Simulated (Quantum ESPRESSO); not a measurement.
Crystal: MoRh.

```
CELL_PARAMETERS angstrom
2.79543 0.00000 0.00000
-1.39772 2.42092 0.00000
0.00000 0.00000 4.43737
ATOMIC_POSITIONS crystal
Rh 0.33333 0.66667 0.00000
Mo 0.00000 0.00000 0.50000
```

The cell comes from a database or a generator and needn't be the stable form of this composition.

| Item | Value |
| --- | --- |
| Program | Quantum ESPRESSO 7.5 |
| Task | Wannier functions |
| Functional | PBEsol |
| Potentials or basis | GBRV 1.5 PBEsol |
| Cutoff | 612 eV |
| Density cutoff | 4898 eV |
| k mesh | 9 × 9 × 5 |
| Occupations | fermi-dirac, width 0.05 eV |
| Spin | no spin polarisation |
| Mixing beta | 0.5 |
| Most SCF iterations | 120 |
| SCF threshold | 4e-10 Ry |
| k mesh for the Wannier functions | 7 × 7 × 4 |
| Projections | Rh spd, Mo spd |

Start: atomic projections with disentanglement, frozen window up to 3.0 eV over the reference level; the lowest 7 bands are left out. The reference level is the Fermi level, or the middle of the gap.

Task: With atomic projections with disentanglement, how many functions result, how localised are they, and how well do they interpolate the bands?

Result: 18 functions with spreads from 0.70 to 1.16 Å², 17.2 Å² in all; they miss the direct bands by 4 meV (root mean square).

Wannier functions:
```csv
function,nearest atom,distance (Å),spread (Å²),on-site energy from the reference level (eV)
1,1 Rh,1.21,1.16,8.91
2,1 Rh,1.21,1.16,8.91
3,1 Rh,1.30,1.15,8.36
4,1 Rh,1.39,1.08,10.39
5,1 Rh,0.06,0.73,-0.17
6,1 Rh,0.11,0.79,-0.07
7,1 Rh,0.04,0.75,-0.69
8,1 Rh,0.05,0.70,0.15
9,1 Rh,0.07,0.70,0.54
10,2 Mo,1.51,1.11,10.79
11,2 Mo,0.10,0.93,2.40
12,2 Mo,1.37,1.16,10.45
13,2 Mo,1.42,1.16,10.49
14,2 Mo,0.04,0.93,2.84
15,2 Mo,1.51,1.11,10.79
16,2 Mo,0.04,0.88,3.48
17,2 Mo,0.05,0.85,4.16
18,2 Mo,0.06,0.86,4.40
```

Parts of the spread (Å²): invariant 15.97, diagonal 0.036, off-diagonal 1.22, total 17.22. Against the direct bands the interpolation misses by 4 meV (root mean square) and 22 meV at most, for states up to 1 eV over the reference level.

Caveat: the Wannier minimisation didn't converge.

The Quantum ESPRESSO run behind this (2 atoms in its input) took 6.5 min of wall time on one thread of Intel Xeon Platinum 8259CL (Skylake/Cascade Lake). The host was shared with other jobs, which can slow a run.
